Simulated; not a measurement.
# CH4AlFS: a spread of methods and bases

How do the results and run time of CH4AlFS respond when the settings are drawn wide?

Program: an electronic-structure code, Gaussian basis. Level of theory: the settings change from run to run. These are calculated values, not measurements.

## Step 1: The relaxed structure

An earlier PBE0-D4 in a triple-zeta def2 set relaxation fixed the geometry.

SMILES `[F][AlH][CH2]S`, 8 atoms, charge 0, spin multiplicity 1.

Atoms are counted from 1 here; the program's logs count them from 0.

Bond lengths: F1–Al2 1.647 Å, Al2–C3 1.952 Å, Al2–H5 1.576 Å, C3–S4 1.802 Å, C3–H6 1.096 Å, C3–H7 1.096 Å, S4–H8 1.345 Å. Angles: F1–Al2–C3 119.8°, F1–Al2–H5 117.6°, C3–Al2–H5 122.5°, Al2–C3–S4 112.8°, Al2–C3–H6 107.5°, Al2–C3–H7 107.5°, S4–C3–H6 111.0°, S4–C3–H7 111.0°, H6–C3–H7 106.9°, C3–S4–H8 98.5°.

## Step 2: CAM-B3LYP/def2-TZVPP

Set apart from the defaults: charge +1, multiplicity 2.

Input file in.yaml:

```yaml
crystal:
  periodic: [false, false, false]
  atoms:
    - {symbol: F, position_ang: [-2.054848, 0.666231, -1.326512]}
    - {symbol: Al, position_ang: [-0.554251, 1.079375, -0.786660]}
    - {symbol: C, position_ang: [0.467846, -0.181118, 0.297495]}
    - {symbol: S, position_ang: [-0.409884, -1.728924, 0.581827]}
    - {symbol: H, position_ang: [-0.002257, 2.502736, -1.178571]}
    - {symbol: H, position_ang: [0.703872, 0.315665, 1.245391]}
    - {symbol: H, position_ang: [1.420247, -0.358781, -0.214717]}
    - {symbol: H, position_ang: [0.521376, -2.352285, 1.325746]}
basis:
  gaussian: {orbitals: def2-TZVPP}
total_charge: 1
magnetization: {spin_polarized: true, initial_magnetization: 1}
hamiltonian: {xc: {name: CAM-B3LYP}}
output: {forces: true}
```

On the command line:

```bash
$ dft run in.yaml --threads 2 --pin off --events-out ev --progress --plain --max-ram 4352MiB
```

Output (excerpt; [...] marks lines left out):

```text
Functional definition: CAM-B3LYP
  name "CAM-B3LYP"
  cite "Yanai, Tew & Handy, Chem. Phys. Lett. 393, 51 (2004) doi:10.1016/j.cplett.2004.06.011"
  cite "Iikura, Tsuneda, Yanai & Hirao, J. Chem. Phys. 115, 3540 (2001) doi:10.1063/1.1383587"
  cite "Becke, Phys. Rev. A 38, 3098 (1988) doi:10.1103/PhysRevA.38.3098"
  cite "Lee, Yang & Parr, Phys. Rev. B 37, 785 (1988) doi:10.1103/PhysRevB.37.785"
  cite "Vosko, Wilk & Nusair, Can. J. Phys. 58, 1200 (1980) doi:10.1139/p80-159"
[...]
  # Exact exchange under (alpha + beta erf(omega r))/r, Becke's under what is left of 1/r.
[...]
1156 factors; their error is unknown
267 factors; integrals over basis functions are off by at most 1.5e-5 eV
[...]
mean field -21245.45508622 eV, -780.7560737319 hartree, gradient 6.1e-5 eV, S^2 0.755207; 2 other end points of the search recorded, 0 dependent functions left out
[...]
reference -21245.45521277 eV, -780.7560783826 hartree; 24, 23 occupied and 178, 179 virtual orbitals, 1156 factors
Total energy: -21245.45521277 eV, -780.7560783826 hartree
Atom 0 at    -2.054848     0.666231    -1.326512 Å, force     0.495378    -0.359383     0.407782 eV/Å
Atom 1 at    -0.554251     1.079375    -0.786660 Å, force    -0.761356     1.483302    -1.058222 eV/Å
Atom 2 at     0.467846    -0.181118     0.297495 Å, force    -0.683648    -0.518833    -0.097501 eV/Å
Atom 3 at    -0.409884    -1.728924     0.581827 Å, force     0.700367     0.815901    -0.031484 eV/Å
Atom 4 at    -0.002257     2.502736    -1.178571 Å, force     0.070201    -0.420419     0.229398 eV/Å
Atom 5 at     0.703872     0.315665     1.245391 Å, force     0.057043    -0.351004     0.187744 eV/Å
Atom 6 at     1.420247    -0.358781    -0.214717 Å, force     0.056015    -0.350305     0.192785 eV/Å
Atom 7 at     0.521376    -2.352285     1.325746 Å, force     0.066000    -0.299259     0.169498 eV/Å
Dipole moment:     0.933601    -0.761618     0.808012 e Å
```

Wall time 13 s (2 threads of Arm Neoverse V1, shared host); peak memory 0.64 GiB.

Largest force 1.975 eV/Å, ⟨S²⟩ 0.755.

## Step 3: rPW86-PBE/pcseg-2

Set apart from the defaults: finite nuclei.

in.yaml, as its differences from that of step 2:

```diff
@@ -12,6 +12,4 @@
 basis:
-  gaussian: {orbitals: def2-TZVPP}
-total_charge: 1
-magnetization: {spin_polarized: true, initial_magnetization: 1}
-hamiltonian: {xc: {name: CAM-B3LYP}}
+  gaussian: {orbitals: pcseg-2, nuclear_model: gaussian}
+hamiltonian: {xc: {name: rPW86-PBE}}
 output: {forces: true}
```

Same command.

Output (excerpt; [...] marks lines left out):

```text
Functional definition: rPW86-PBE
  name "rPW86-PBE"
  cite "Murray, Lee & Langreth, J. Chem. Theory Comput. 5, 2754 (2009) doi:10.1021/ct900365q"
  cite "Perdew, Burke & Ernzerhof, Phys. Rev. Lett. 77, 3865 (1996) doi:10.1103/PhysRevLett.77.3865"
  parent pbe
[...]
1033 factors; their error is unknown
[...]
mean field -21279.96251421 eV, -782.0241983205 hartree, gradient 3.1e-5 eV, S^2 0.000000; 0 other end points of the search recorded, 0 dependent functions left out
[...]
reference -21279.96264608 eV, -782.0242031669 hartree; 24, 24 occupied and 160, 160 virtual orbitals, 1033 factors
Total energy: -21279.96264608 eV, -782.0242031669 hartree
Atom 0 at    -2.054848     0.666231    -1.326512 Å, force    -0.535095    -0.137260    -0.197274 eV/Å
Atom 1 at    -0.554251     1.079375    -0.786660 Å, force     0.422472     0.279887     0.076265 eV/Å
Atom 2 at     0.467846    -0.181118     0.297495 Å, force     0.234143     0.257212    -0.004296 eV/Å
Atom 3 at    -0.409884    -1.728924     0.581827 Å, force    -0.444474    -0.378312    -0.043081 eV/Å
Atom 4 at    -0.002257     2.502736    -1.178571 Å, force     0.004559     0.024521    -0.009088 eV/Å
Atom 5 at     0.703872     0.315665     1.245391 Å, force     0.045091     0.069502     0.071031 eV/Å
Atom 6 at     1.420247    -0.358781    -0.214717 Å, force     0.099705     0.017953    -0.040293 eV/Å
Atom 7 at     0.521376    -2.352285     1.325746 Å, force     0.173600    -0.133502     0.146736 eV/Å
Dipole moment:     0.540804     0.193176     0.175107 e Å
```

Wall time 7.5 s (2 threads of Arm Neoverse V1, shared host).

Largest force 0.587 eV/Å, dipole 2.88 D.

## Step 4: SPW92/pcseg-2

Options: charge +1, multiplicity 2, atoms shaken by 0.03 Å.

Input file in.yaml:

```yaml
crystal:
  periodic: [false, false, false]
  atoms:
    - {symbol: F, position_ang: [-2.051803, 0.570844, -1.314599]}
    - {symbol: Al, position_ang: [-0.534472, 1.034431, -0.800954]}
    - {symbol: C, position_ang: [0.493910, -0.217959, 0.300269]}
    - {symbol: S, position_ang: [-0.415764, -1.692687, 0.557976]}
    - {symbol: H, position_ang: [0.033126, 2.485144, -1.160508]}
    - {symbol: H, position_ang: [0.686756, 0.282454, 1.225850]}
    - {symbol: H, position_ang: [1.390152, -0.313606, -0.277663]}
    - {symbol: H, position_ang: [0.587851, -2.369063, 1.344362]}
basis:
  gaussian: {orbitals: pcseg-2}
total_charge: 1
magnetization: {spin_polarized: true, initial_magnetization: 1}
hamiltonian: {xc: {name: SPW92}}
output: {forces: true}
```

Launched as before.

Output (excerpt; [...] marks lines left out):

```text
Functional definition: SPW92
  name "SPW92"
  cite "Dirac, Proc. Camb. Phil. Soc. 26, 376 (1930) doi:10.1017/S0305004100016108"
  cite "Slater, Phys. Rev. 81, 385 (1951) doi:10.1103/PhysRev.81.385"
  cite "Perdew & Wang, Phys. Rev. B 45, 13244 (1992) doi:10.1103/PhysRevB.45.13244"
[...]
1033 factors; their error is unknown
[...]
mean field -21152.62361621 eV, -777.3445801326 hartree, gradient 5.9e-5 eV, S^2 0.751440; 6 other end points of the search recorded, 0 dependent functions left out
[...]
reference -21152.62366242 eV, -777.3445818308 hartree; 24, 23 occupied and 160, 161 virtual orbitals, 1033 factors
Total energy: -21152.62366242 eV, -777.3445818308 hartree
Atom 0 at    -2.051803     0.570844    -1.314599 Å, force     1.191113     0.070167     0.479169 eV/Å
Atom 1 at    -0.534472     1.034431    -0.800954 Å, force    -1.475993     0.546903    -0.847546 eV/Å
Atom 2 at     0.493910    -0.217959     0.300269 Å, force    -2.000263    -0.229365    -0.474301 eV/Å
Atom 3 at    -0.415764    -1.692687     0.557976 Å, force     1.549098    -0.731652     0.391103 eV/Å
Atom 4 at     0.033126     2.485144    -1.160508 Å, force     0.042980    -0.122308     0.093879 eV/Å
Atom 5 at     0.686756     0.282454     1.225850 Å, force     0.791706     0.170366     1.272832 eV/Å
Atom 6 at     1.390152    -0.313606    -0.277663 Å, force     1.108178    -0.289955    -0.675043 eV/Å
Atom 7 at     0.587851    -2.369063     1.344362 Å, force    -1.206819     0.585844    -0.240093 eV/Å
Dipole moment:     0.961181    -0.273177     0.568812 e Å
```

Wall time 8 s (2 threads of Arm Neoverse V1, shared host); peak memory 0.43 GiB.

Largest force 2.068 eV/Å, ⟨S²⟩ 0.751.

## Step 5: HSE06/6-31++G**

This run has multiplicity 3, D4 dispersion.

Input file in.yaml:

```yaml
crystal:
  periodic: [false, false, false]
  atoms:
    - {symbol: F, position_ang: [-2.054848, 0.666231, -1.326512]}
    - {symbol: Al, position_ang: [-0.554251, 1.079375, -0.786660]}
    - {symbol: C, position_ang: [0.467846, -0.181118, 0.297495]}
    - {symbol: S, position_ang: [-0.409884, -1.728924, 0.581827]}
    - {symbol: H, position_ang: [-0.002257, 2.502736, -1.178571]}
    - {symbol: H, position_ang: [0.703872, 0.315665, 1.245391]}
    - {symbol: H, position_ang: [1.420247, -0.358781, -0.214717]}
    - {symbol: H, position_ang: [0.521376, -2.352285, 1.325746]}
basis:
  gaussian: {orbitals: "6-31++G**"}
magnetization: {spin_polarized: true, initial_magnetization: 2}
hamiltonian: {xc: {name: HSE06}, dispersion: d4}
output: {forces: true}
```

Same command.

Output (excerpt; [...] marks lines left out):

```text
Functional definition: HSE06
  name "HSE06"
  cite "Heyd, Scuseria & Ernzerhof, J. Chem. Phys. 118, 8207 (2003) doi:10.1063/1.1564060"
  cite "Krukau, Vydrov, Izmaylov & Scuseria, J. Chem. Phys. 125, 224106 (2006) doi:10.1063/1.2404663"
  cite "Heyd & Scuseria, J. Chem. Phys. 120, 7274 (2004) doi:10.1063/1.1668634"
  cite "Ernzerhof & Perdew, J. Chem. Phys. 109, 3313 (1998) doi:10.1063/1.476928"
  cite "Perdew, Burke & Ernzerhof, Phys. Rev. Lett. 77, 3865 (1996) doi:10.1103/PhysRevLett.77.3865"
  parent pbe
[...]
  # The whole range is PBE's own exchange, as in plane waves. The composition of these papers is wPBEh.
[...]
924 factors; integrals over basis functions are off by at most 9.5e-4 eV
114 factors; integrals over basis functions are off by at most 1.4e-6 eV
[...]
mean field -21236.25267512 eV, -780.4178913615 hartree, gradient 8.4e-6 eV, S^2 2.005304; 8 other end points of the search recorded, 0 dependent functions left out
[...]
reference -21236.25274027 eV, -780.4178937558 hartree; 25, 23 occupied and 83, 85 virtual orbitals, 924 factors
Total energy: -21236.37409067 eV, -780.4223533008 hartree
Atom 0 at    -2.054848     0.666231    -1.326512 Å, force    -0.671642    -0.072700    -0.276801 eV/Å
Atom 1 at    -0.554251     1.079375    -0.786660 Å, force     0.048913     0.223833    -0.126849 eV/Å
Atom 2 at     0.467846    -0.181118     0.297495 Å, force    -0.206733    -0.143985    -0.021616 eV/Å
Atom 3 at    -0.409884    -1.728924     0.581827 Å, force    -2.771188     1.118406    -1.886066 eV/Å
Atom 4 at    -0.002257     2.502736    -1.178571 Å, force     0.090540     0.038625     0.037681 eV/Å
Atom 5 at     0.703872     0.315665     1.245391 Å, force     0.336016    -0.154513     0.653343 eV/Å
Atom 6 at     1.420247    -0.358781    -0.214717 Å, force     0.597704    -0.414433     0.079046 eV/Å
Atom 7 at     0.521376    -2.352285     1.325746 Å, force     2.576390    -0.595233     1.541262 eV/Å
Dipole moment:     0.102436     0.066989     0.029123 e Å
```

It took 25 s on 2 threads of Arm Neoverse V1, shared host; peak memory 0.41 GiB.

Largest force 3.534 eV/Å, dipole 0.60 D, ⟨S²⟩ 2.005.

(Continued in part 2 of 2.)
